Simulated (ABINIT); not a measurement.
# CoIr (P-6m2) in ABINIT: single point with PBEsol

Aim: the single point of CoIr with PBEsol.

Everything below comes from runs of ABINIT 10.8.3 (patched build). Logs are shortened: lines on timing, memory, paths and dates and some standing lists are left out, and cuts for length are marked. The log counts tension as positive stress, the text compression.

### Step 1. The undisturbed crystal

It takes space group P-6m2 (No. 187, hexagonal). The conventional cell has a = 2.675 Å, b = 2.675 Å, c = 4.103 Å, α = 90.00°, β = 90.00°, γ = 120.00°. Around Ir (site symmetry -6m2) lie 6 Co at 2.57 Å and 6 Ir at 2.67 Å. Co (site symmetry -6m2) has 6 Ir at 2.57 Å and 6 Co at 2.67 Å as nearest neighbours.

The cell comes from a database or a generator and needn't be the stable form of this composition.

### Step 2. Single point, PBEsol, collinear spin, ferromagnetic start (atoms moved at random, drawn with an rms of 0.05 Å)

run.abi

```
# Pseudopotentials
pp_dirpath "./"
pseudos "Ir.GGA_PBE-JTH.xml, Co.GGA_PBE-JTH.xml"

# Structure
acell 2.6746398389 2.674639839 4.102521 Angstrom
rprim
     1.0000000000     0.0000000000     0.0000000000
    -0.5000000000     0.8660254038     0.0000000000
     0.0000000000     0.0000000000     1.0000000000
ntypat 2
znucl 77 27
natom 2
typat 1 2
xred
     0.6623120000     0.3344260000     0.5083150000
     0.0128250000     0.0154180000     0.0053540000
chkprim 0
chksymtnons 0
tolsym 1.0e-6

# Plane-wave basis
ecut 707.496042 eV
pawecutdg 48.0
pawxcdev 0

# k points
kptopt 1
ngkpt 11 11 7
nshiftk 1
shiftk 0.0 0.0 0.0

# Exchange and correlation
ixc -116133

# Bands and occupations
nband 21
occopt 3
tsmear 0.05 eV

# Spin
nsppol 2
spinat
     0.0000000000     0.0000000000     0.6000000000
     0.0000000000     0.0000000000     2.0000000000

# SCF cycle
nstep 100
tolvrs 1.0e-9

# Output
iomode 3
prtwf 0
prteig 0
prtebands 0
enunit 2
prtden 1
prtvha 1
prtvclmb 1
prtpot 1
```

Potentials or basis: JTH PAW PBE v2.0.

Run with:

```console
abinit run.abi > log 2>&1
```

run.abo:

```text
.Version 10.8.3 of ABINIT
 Symmetries : space group P1 (#  1); Bravais aP (primitive triclinic)
================================================================================
 Values of the parameters that define the memory need of the present run
     intxc =       0    ionmov =       0      iscf =      17    lmnmax =      18
     lnmax =       6     mgfft =      36  mpssoang =       3    mqgrid =    3001
     natom =       2  nloc_mem =       2    nspden =       2   nspinor =       1
    nsppol =       2      nsym =       1    n1xccc =       1    ntypat =       2
    occopt =       3   xclevel =       2
       mpw =        1095          nfft =       20736          nkpt =         424
 PAW method is used; the additional fine FFT grid is defined by:
   mgfftf=        50    nfftf =     51200
================================================================================
================================================================================

--------------------------------------------------------------------------------
------------- Echo of variables that govern the present computation ------------
--------------------------------------------------------------------------------
 -outvars: echo values of preprocessed input variables --------
            acell      5.0543367810E+00  5.0543367812E+00  7.7526411158E+00 Bohr
              amu      1.92220000E+02  5.89332000E+01
          chkprim           0
      chksymtnons           0
             ecut      2.60000000E+01 Hartree
           enunit           2
                       outvar_i_n : Printing only first  50 k-points.
              ixc     -116133
                       outvar_i_n : Printing only first  50 k-points.
         kptrlatt       11    0    0      0   11    0      0    0    7
          kptrlen      5.42684878E+01
            natom           2
            nband          21
            ngfft          24      24      36
          ngfftdg          32      32      50
             nkpt         424
           nspden           2
           nsppol           2
            nstep         100
             nsym           1
           ntypat           2
                       prtocc : prtvol=0, do not print more k-points.
                       1.000000  1.000000  1.000000  1.000000  1.000000  1.000000
                       1.000000  1.000000  1.000000  1.000000  1.000000  1.000000
                       1.000000  1.000000  1.000000  1.000000  0.000000  0.000000
                       0.000000  0.000000  0.000000
                       1.000000  1.000000  1.000000  1.000000  1.000000  1.000000
                       1.000000  1.000000  1.000000  1.000000  1.000000  1.000000
                       1.000000  1.000000  1.000000  1.000000  0.000000  0.000000
                       0.000000  0.000000  0.000000
                       1.000000  1.000000  1.000000  1.000000  1.000000  1.000000
                       1.000000  1.000000  1.000000  1.000000  1.000000  1.000000
                       1.000000  1.000000  1.000000  1.000000  0.000000  0.000000
                       0.000000  0.000000  0.000000
                       1.000000  1.000000  1.000000  1.000000  1.000000  1.000000
                       1.000000  1.000000  1.000000  1.000000  1.000000  1.000000
                       1.000000  1.000000  1.000000  1.000000  0.000000  0.000000
[... 394 lines left out ...]
   0.52970    0.54994    0.55750    0.66362    0.82802
      occupation numbers for kpt#   1
   1.00000    1.00000    1.00000    1.00000    1.00000    1.00000    1.00000    1.00000
   1.00000    1.00000    1.00000    1.00000    1.00000    1.00000    1.00000    1.00000
   0.06826    0.00000    0.00000    0.00000    0.00000
 prteigrs : prtvol=0 or 1, do not print more k-points.

 Fermi (or HOMO) energy (eV) =  14.28312   Average Vxc (eV)= -13.05318
 Eigenvalues (   eV  ) for nkpt= 424  k points, SPIN UP:
 kpt#   1, nband= 21, wtk=  0.00118, kpt=  0.0000  0.0000  0.0000 (reduced coord)
 -81.50676  -44.98898  -44.81243  -44.80182  -35.24744  -35.02134  -35.00802    3.95597
   7.51598   10.79276   10.80897   11.60898   11.86964   11.88218   11.93835   12.06515
  14.22491   14.36880   14.41350   18.16103   22.04873
 prteigrs : prtvol=0 or 1, do not print more k-points.

 Eigenvalues (   eV  ) for nkpt= 424  k points, SPIN DOWN:
 kpt#   1, nband= 21, wtk=  0.00118, kpt=  0.0000  0.0000  0.0000 (reduced coord)
 -79.62311  -43.20702  -42.95608  -42.93408  -35.02882  -34.85922  -34.84078    4.01702
   7.74961   10.98419   10.98839   12.84473   12.90793   13.08753   13.42604   13.44216
  14.41380   14.96450   15.17031   18.05806   22.53165
 prteigrs : prtvol=0 or 1, do not print more k-points.

--- !EnergyTerms
iteration_state     : {dtset: 1, }
comment             : Components of total free energy in Hartree
kinetic             :  2.13594108927482E+01
hartree             :  4.56209395018185E+01
xc                  : -6.74549470445707E+00
Ewald energy        : -1.67842939336675E+02
psp_core            :  9.36166947390531E+00
local_psp           : -1.58136535435136E+02
PAW spherical_terms :  3.29497891139149E+01
internal            : -2.23433160493881E+02
'-kT*entropy'       : -9.10674533544684E-04
total_energy        : -2.23434071168414E+02
total_energy_eV     : -6.07995081107573E+03
...

--- !EnergyTermsDC
iteration_state     : {dtset: 1, }
comment             : '"Double-counting" decomposition of free energy'
band_energy         : -1.61085207778834E+01
Ewald energy        : -1.67842939336675E+02
psp_core            :  9.36166947390531E+00
xc_dc               : -4.38362654069412E+01
PAW spherical_terms : -5.00710943488427E+00
internal            : -2.23433165482478E+02
'-kT*entropy'       : -9.10674533544684E-04
total_energy_dc     : -2.23434076157012E+02
total_energy_dc_eV  : -6.07995094682238E+03
...

--- !EnergyTermsWithPAWCore
iteration_state     : {dtset: 1, }
comment             : 'Components of total free energy, including PAW core contributions'
Total energy        : -1.92151569624561E+04
Total energy DC     : -1.92151569674447E+04
Total energy (eV)   : -5.22871057882543E+05
Total energy DC (eV): -5.22871058018290E+05
...

 Cartesian components of stress tensor (hartree/bohr^3)
  sigma(1 1)=  2.16700105E-04  sigma(3 2)=  1.93578877E-06
  sigma(2 2)=  2.49265785E-04  sigma(3 1)=  1.68282141E-06
  sigma(3 3)= -5.63696615E-06  sigma(2 1)= -1.04857733E-05

-Cartesian components of stress tensor (GPa)         [Pressure= -4.5144E+00 GPa]
- sigma(1 1)=  6.37553719E+00  sigma(3 2)=  5.69528718E-02
- sigma(2 2)=  7.33365258E+00  sigma(3 1)=  4.95103151E-02
- sigma(3 3)= -1.65845270E-01  sigma(2 1)= -3.08502102E-01

== END DATASET(S) ==============================================================
================================================================================

 -outvars: echo values of variables after computation  --------
            acell      5.0543367810E+00  5.0543367812E+00  7.7526411158E+00 Bohr
           etotal     -2.2343407616E+02
            fcart      2.4377451909E-03  2.7666952137E-03 -2.8726010968E-03
                      -2.4377451909E-03 -2.7666952137E-03  2.8726010968E-03
            rprim      1.0000000000E+00  0.0000000000E+00  0.0000000000E+00
                      -5.0000000000E-01  8.6602540380E-01  0.0000000000E+00
                       0.0000000000E+00  0.0000000000E+00  1.0000000000E+00
           strten      2.1670010465E-04  2.4926578474E-04 -5.6369661480E-06
                       1.9357887660E-06  1.6828214061E-06 -1.0485773328E-05
           xangst      1.3242115096E+00  7.7463296594E-01  2.0853729621E+00
                       1.3683457415E-02  3.5712806626E-02  2.1964897434E-02
             xred      6.6231200000E-01  3.3442600000E-01  5.0831500000E-01
                       1.2825000000E-02  1.5418000000E-02  5.3540000000E-03
 Calculation completed.
```

Run time: 16 min. Hardware: 1 thread of Intel Xeon Platinum 8488C (Sapphire Rapids), shared host; peak memory 0.56 GiB.

What came out:

| Property | Result |
| --- | --- |
| Free energy | -6079.9509 eV |
| Pressure | -4.5 GPa |
| Largest force | 0.240 eV/Å |
| Band gap on the k mesh | none (metal or under the smearing width) |
| Net moment | 1.78 μB per cell |
| Site moments | Ir +0.25; Co +1.58 μB |
| Valence electrons inside the program's atomic spheres | Ir 13.67; Co 15.50 |

Forces in eV/Å, atoms in the order of the input:
```
Ir   0.125  0.142 -0.148
Co  -0.125 -0.142  0.148
```

Caveat: small starting moments can end in a higher magnetic state in this program; the PAW data sets were made with another functional, which shifts forces and pressure a little.
